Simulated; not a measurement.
# P2 (diphosphorus): a chain of runs

Aim: the energy (singlet P2, CCSD/pcseg-1), then a single-point energy (quartet P, UCCSD/pcseg-1), then the energy (quartet P, UCCSD/pcseg-1), then the energy (quartet P, UCCSD/pcseg-1), then a single-point energy (quartet P, UCCSD/pcseg-1) of P2 and its partners. 

Program for the calculation: unnamed code.

**Experimental background.**

From NIST-JANAF tables, for the gas at 298.15 K: atomisation enthalpy 489.13 kJ/mol.

How close the calculation comes is told below.

### 1 The structure to begin with

The species is P2 (2 atoms), meant as a singlet with charge 0. As SMILES, `P#P`. The bond length is the measured one.

Bond lengths: P1–P2 1.893 Å.

### 2 A single-point energy at CCSD/pcseg-1 (run 1)

input.yaml

```yaml
crystal:
  periodic: [false, false, false]
  atoms:
    - {symbol: P, position_ang: [0.000000, 0.000000, 0.000000]}
    - {symbol: P, position_ang: [0.000000, 0.000000, 1.893400]}
basis:
  gaussian:
    orbitals: pcseg-1.json
correlation:
  method: ccsd
scf:
  omitted_lower_state_checks: [cluster_reference]
```

The basis set pcseg-1 is read from a file made from the Basis Set Exchange's data (not shown).

On the command line:

```
$ dft run input.yaml --threads 1 --pin off --max-ram 2610MiB --events-out events.jsonl --progress --plain --runs-dir runs
```

What it wrote:

```text
Warning: RAYON_NUM_THREADS=1 ignored (pool sized by the plan → 1); use --threads N
Functional definition: HF
  name "HF"
  exchange = exact_x
  correlation = 0
these checks for a lower state are left out or cut short: cluster_reference
334 factors; integrals over basis functions are off by at most 8.0e-4 eV
mean field evaluation 1: about -18541.7351 eV, gradient 5.8e0 eV
mean field evaluation 2: about -18541.7656 eV, gradient 5.9e0 eV
mean field evaluation 4: about -18541.9547 eV, gradient 1.7e-1 eV
mean field evaluation 8: about -18541.9546 eV, gradient 9.7e-4 eV
mean field -18541.95463862 eV, -681.4042647812 hartree, gradient 2.1e-6 eV, S^2 0.000000; 0 other end points of the search recorded, 0 dependent functions left out; unrestricted orbitals would lower it
10 core orbitals not correlated: weight in the atoms' cores, before any rotation towards them, 1.000 or more for the frozen orbitals, at most 0.000 for the correlated occupied ones
reference -18541.95463862 eV, -681.4042647812 hartree; 5, 5 occupied and 21, 21 virtual orbitals, 334 factors
second order -5.96147657 eV of doubles, -0.00000000 eV of singles
cycle   1  -6.07506323 eV  change   -1.1e-1 eV  update   9.3e-2
cycle   2  -6.34855783 eV  change   -2.7e-1 eV  update   3.1e-2
cycle   3  -6.41428414 eV  change   -6.6e-2 eV  update   1.5e-2
cycle   4  -6.42238743 eV  change   -8.1e-3 eV  update   4.5e-3
cycle   5  -6.42295493 eV  change   -5.7e-4 eV  update   1.1e-3
cycle   6  -6.42321706 eV  change   -2.6e-4 eV  update   3.2e-4
cycle   7  -6.42344144 eV  change   -2.2e-4 eV  update   8.0e-5
cycle   8  -6.42340453 eV  change    3.7e-5 eV  update   2.0e-5
cycle   9  -6.42340451 eV  change    1.5e-8 eV  update   4.3e-6
Total energy: -18548.37804314 eV, -681.6403205431 hartree
Checks for a lower state left out: cluster_reference
```

It took 0.26 s on 1 thread of Arm Neoverse V1, shared host.

### 3 The P atom: the energy at UCCSD/pcseg-1 (run 2)

input.yaml

```yaml
crystal:
  periodic: [false, false, false]
  atoms:
    - symbol: P
      position_ang: [0.000000, 0.000000, 1.893400]
basis:
  gaussian: {orbitals: pcseg-1.json}
magnetization: {spin_polarized: true, initial_magnetization: 3}
correlation: {method: ccsd}
scf: {omitted_lower_state_checks: [cluster_reference]}
```

The basis set pcseg-1 is read from a file made from the Basis Set Exchange's data (not shown).

Run the same way, it converges to -340.75328 Eh (log not shown).

### 4 P among ghost functions: the energy at UCCSD/pcseg-1 (with ghost functions) (run 3)

run.yaml

```yaml
crystal:
  periodic: [false, false, false]
  atoms:
    - symbol: P
      position_ang: [0.000000, 0.000000, 1.893400]
basis:
  gaussian:
    orbitals: pcseg-1.json
    ghost_atoms: [{symbol: P, position_ang: [0.000000, 0.000000, 0.000000]}]
total_charge: 0
magnetization:
  spin_polarized: true
  initial_magnetization: 3
correlation:
  method: ccsd
scf:
  omitted_lower_state_checks: [cluster_reference]
```

The basis set pcseg-1 is read from a file made from the Basis Set Exchange's data (not shown).

Run the same way, it converges to -340.75744 Eh (log not shown).

### 5 The P atom: a single-point energy at UCCSD/pcseg-1 (run 4)

job.yaml

```yaml
crystal:
  periodic: [false, false, false]
  atoms:
    - {symbol: P, position_ang: [0.000000, 0.000000, 0.000000]}
basis:
  gaussian: {orbitals: pcseg-1.json}
magnetization: {spin_polarized: true, initial_magnetization: 3}
correlation: {method: ccsd}
scf: {omitted_lower_state_checks: [cluster_reference]}
```

The basis set pcseg-1 is read from a file made from the Basis Set Exchange's data (not shown).

On the command line:

```
$ dft run job.yaml --threads 1 --pin off --max-ram 2610MiB --events-out events.jsonl --progress --plain --runs-dir runs
```

What it wrote, shortened:

```text
Warning: RAYON_NUM_THREADS=1 ignored (pool sized by the plan → 1); use --threads N
Functional definition: HF
  name "HF"
[...]
103 factors; integrals over basis functions are off by at most 7.6e-5 eV
[...]
mean field -9270.33266129 eV, -340.6784416453 hartree, gradient 9.8e-7 eV, S^2 3.750245; 0 other end points of the search recorded, 0 dependent functions left out
5 core orbitals not correlated: weight in the atoms' cores, before any rotation towards them, 1.000 or more for the frozen orbitals, at most 0.000 for the correlated occupied ones
reference -9270.33266129 eV, -340.6784416453 hartree; 4, 1 occupied and 9, 12 virtual orbitals, 103 factors
second order -1.58488466 eV of doubles, -0.00000000 eV of singles
cycle   1  -1.93169655 eV  change   -3.5e-1 eV  update   4.1e-2
[...]
cycle   8  -2.03636467 eV  change   -6.1e-6 eV  update   5.8e-7
Total energy: -9272.36902597 eV, -340.7532766668 hartree
Checks for a lower state left out: cluster_reference
```

Run time: 0.16 s. Hardware: 1 thread of Arm Neoverse V1, shared host.

### 6 P among ghost functions: a single-point energy at UCCSD/pcseg-1 (with ghost functions) (run 5)

job.yaml

```yaml
crystal:
  periodic: [false, false, false]
  atoms:
    - symbol: P
      position_ang: [0.000000, 0.000000, 0.000000]
basis:
  gaussian:
    orbitals: pcseg-1.json
    ghost_atoms: [{symbol: P, position_ang: [0.000000, 0.000000, 1.893400]}]
magnetization:
  spin_polarized: true
  initial_magnetization: 3
correlation:
  method: ccsd
scf:
  omitted_lower_state_checks: [cluster_reference]
```

The basis set pcseg-1 is read from a file made from the Basis Set Exchange's data (not shown).

On the command line:

```
$ dft run job.yaml --threads 1 --pin off --max-ram 2610MiB --events-out events.jsonl --progress --plain --runs-dir runs
```

What it wrote, shortened:

```text
Warning: RAYON_NUM_THREADS=1 ignored (pool sized by the plan → 1); use --threads N
Functional definition: HF
  name "HF"
[...]
267 factors; integrals over basis functions are off by at most 6.7e-4 eV
[...]
mean field -9270.33851989 eV, -340.6786569449 hartree, gradient 9.6e-7 eV, S^2 3.750350; 0 other end points of the search recorded, 0 dependent functions left out
5 core orbitals not correlated: weight in the atoms' cores, before any rotation towards them, 1.000 or more for the frozen orbitals, at most 0.000 for the correlated occupied ones
reference -9270.33851989 eV, -340.6786569449 hartree; 4, 1 occupied and 27, 30 virtual orbitals, 267 factors
second order -1.67900617 eV of doubles, -0.00000000 eV of singles
cycle   1  -2.03581434 eV  change   -3.6e-1 eV  update   4.2e-2
[...]
cycle   8  -2.14373293 eV  change    1.2e-6 eV  update   3.3e-6
Total energy: -9272.48225282 eV, -340.7574376769 hartree
Checks for a lower state left out: cluster_reference
```

Wall time 0.26 s (1 thread of Arm Neoverse V1, shared host).

### 7 Summary of results

| quantity | value |
| --- | --- |
| run 1, CCSD/pcseg-1: total energy | -681.64032 Eh |
| run 1, CCSD/pcseg-1: correlation energy (10 core orbitals frozen) | -236.1 mEh |
| run 1, CCSD/pcseg-1: T1 diagnostic | 0.017 |
| P atom, run 2: total energy | -340.75328 Eh |
| P atom, run 2: correlation energy (5 core orbitals frozen) | -74.8 mEh |
| P atom, run 2: ⟨S²⟩ of the reference determinant | 3.750 |
| P atom, run 2: T1 diagnostic | 0.005 |
| P among ghost functions, run 3: total energy | -340.75744 Eh |
| P among ghost functions, run 3: correlation energy (5 core orbitals frozen) | -78.8 mEh |
| P among ghost functions, run 3: ⟨S²⟩ of the reference determinant | 3.750 |
| P among ghost functions, run 3: T1 diagnostic | 0.005 |
| P atom, run 4: total energy | -340.75328 Eh |
| P atom, run 4: correlation energy (5 core orbitals frozen) | -74.8 mEh |
| P atom, run 4: ⟨S²⟩ of the reference determinant | 3.750 |
| P atom, run 4: T1 diagnostic | 0.005 |
| P among ghost functions, run 5: total energy | -340.75744 Eh |
| P among ghost functions, run 5: correlation energy (5 core orbitals frozen) | -78.8 mEh |
| P among ghost functions, run 5: ⟨S²⟩ of the reference determinant | 3.750 |
| P among ghost functions, run 5: T1 diagnostic | 0.005 |
| electronic atomisation energy | 3.640 eV |
| interaction energy of the rigid parts P and P (parts in their own basis; closest atoms 1.89 Å apart) | -3.640 eV |
| interaction energy of the rigid parts P and P (parts in the whole basis, counterpoise; closest atoms 1.89 Å apart) | -3.414 eV |

**Reading.** Taking the molecule apart into free atoms costs 3.64 eV (351 kJ/mol), before zero-point energy and without spin-orbit coupling. With the thermal term of CAM-B3LYP-D3(BJ)-ATM/def2-SV(P) and the atoms' spin-orbit lowering this is an atomisation enthalpy of 350 kJ/mol at 298 K; the measured one is 489 kJ/mol (NIST-JANAF tables), an error of -140 kJ/mol. The interaction energy of the rigid parts P and P (parts in their own basis; closest atoms 1.89 Å apart) is −3.64 eV (−351 kJ/mol): the parts attract. Without counterpoise this holds the superposition error of the basis. The interaction energy of the rigid parts P and P (parts in the whole basis, counterpoise; closest atoms 1.89 Å apart) is −3.41 eV (−329 kJ/mol): the parts attract. The basis-set superposition error is 21.8 kJ/mol. The restricted solution (run 1, CCSD/pcseg-1) is unstable to spin breaking: an unrestricted one lies lower.
